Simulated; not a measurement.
A first try at a breakdown of dispersion, smearing and cutoff terms of Lu3Si, space group I4/mmm, using the DFT code, driven from Python.

Input file `lu3si.extxyz`:
```text
4
Lattice="-2.194567 2.194567 4.957723 2.194567 -2.194567 4.957723 2.194567 2.194567 -4.957723" Properties=species:S:1:pos:R:3 pbc="T T T"
Lu    0.00000000    2.19456700    2.47886150
Lu    2.19456700    0.00000000    2.47886150
Lu    0.00000000    0.00000000    4.95772300
Si    0.00000000    0.00000000    0.00000000
```

`lu3si.py`
```python
from dataclasses import dataclass

import dft as az


@dataclass
class Options:
    k_length: int = 22
    occupations: str = "fermi_dirac"
    tolerance: float = 1e-09


cfg = Options()

cell = az.Crystal.from_extxyz("old_lu3si.extxyz")

model = cell.calculation()
model = model.kpoints(length=cfg.k_length)
model = model.occupations(cfg.occupations)
model = model.scf(tolerance=cfg.tolerance)
with_term = model.functional("revpbe", dispersion="d3bj").basis(340).cutoff_correction(590).run().report
without = model.functional("revpbe").basis(340).run().report
finer = model.functional("revpbe").basis(590).run().report
removed = az.free_energy_without(with_term, az.EnergyTerm.DISPERSION)
print(f"dispersion term            {with_term['components']['e_disp']:.5f} eV")
print(f"F less dispersion          {removed:.5f} eV, run without it {without['free_energy_ev']:.5f} eV")
print(f"F less smearing term       {az.free_energy_without(without, az.EnergyTerm.SMEARING):.5f} eV")
print(f"estimated gain to 590 eV   {with_term['cutoff_correction']['energy_ev']:.5f} eV, found {finer['free_energy_ev'] - without['free_energy_ev']:.5f} eV")
```

```console
$ python lu3si.py
Traceback (most recent call last):
  File "lu3si.py", line 15, in <module>
    cell = az.Crystal.from_extxyz("old_lu3si.extxyz")
  ...
FileNotFoundError: [Errno 2] No such file or directory: 'old_lu3si.extxyz'
```
(Library frames cut from the traceback.)

Find the fault and give the corrected script.

The fault: the structure file's name is wrong. Mended:

```diff
--- before
+++ after
@@ -14,3 +14,3 @@
 
-cell = az.Crystal.from_extxyz("old_lu3si.extxyz")
+cell = az.Crystal.from_extxyz("lu3si.extxyz")
```

With that change:

Output of `python lu3si.py`:
```text
DeckWarning: basis.ecutwfc = 340 eV is below the records' recommended 420 eV, and the density's cutoff is lower with it unless basis.ecutrho_ratio is high enough to keep the records' density cutoff: compare with a run at a higher cutoff
DeckWarning: crystal.symmetry: narrowed to the stabiliser of the k-point mesh — unitary ops 16 → 4; excluded 12 operations that carry a point of the 5×5×7 mesh (shift [0, 0, 0]) off the mesh (the run [...]
dispersion term            -2.80082 eV
F less dispersion          -44862.42264 eV, run without it -44862.42264 eV
F less smearing term       -44862.31348 eV
estimated gain to 590 eV   -0.02218 eV, found -0.02222 eV
```
(Warnings from the package without file and line, shortened.)

Total energies depend on the potentials; only differences at equal settings carry meaning. A total without «per atom» is that of the whole cell that was run. The cutoff lies under the one recommended for these potentials in some of the runs. Dispersion corrections can be off by several per cent in the lattices of metals, and by several GPa in the pressure at a fixed cell. The mesh is modest for a metal, so energies can be off by several to tens of meV an atom and pressures by half a GPa or more; differences at equal mesh fare better. The structure comes from a database of computed cells and needn't be a stable or known phase. It ran for 59 s on 1 thread of Arm Neoverse V2, with other jobs on the host, peak memory 0.64 GiB.
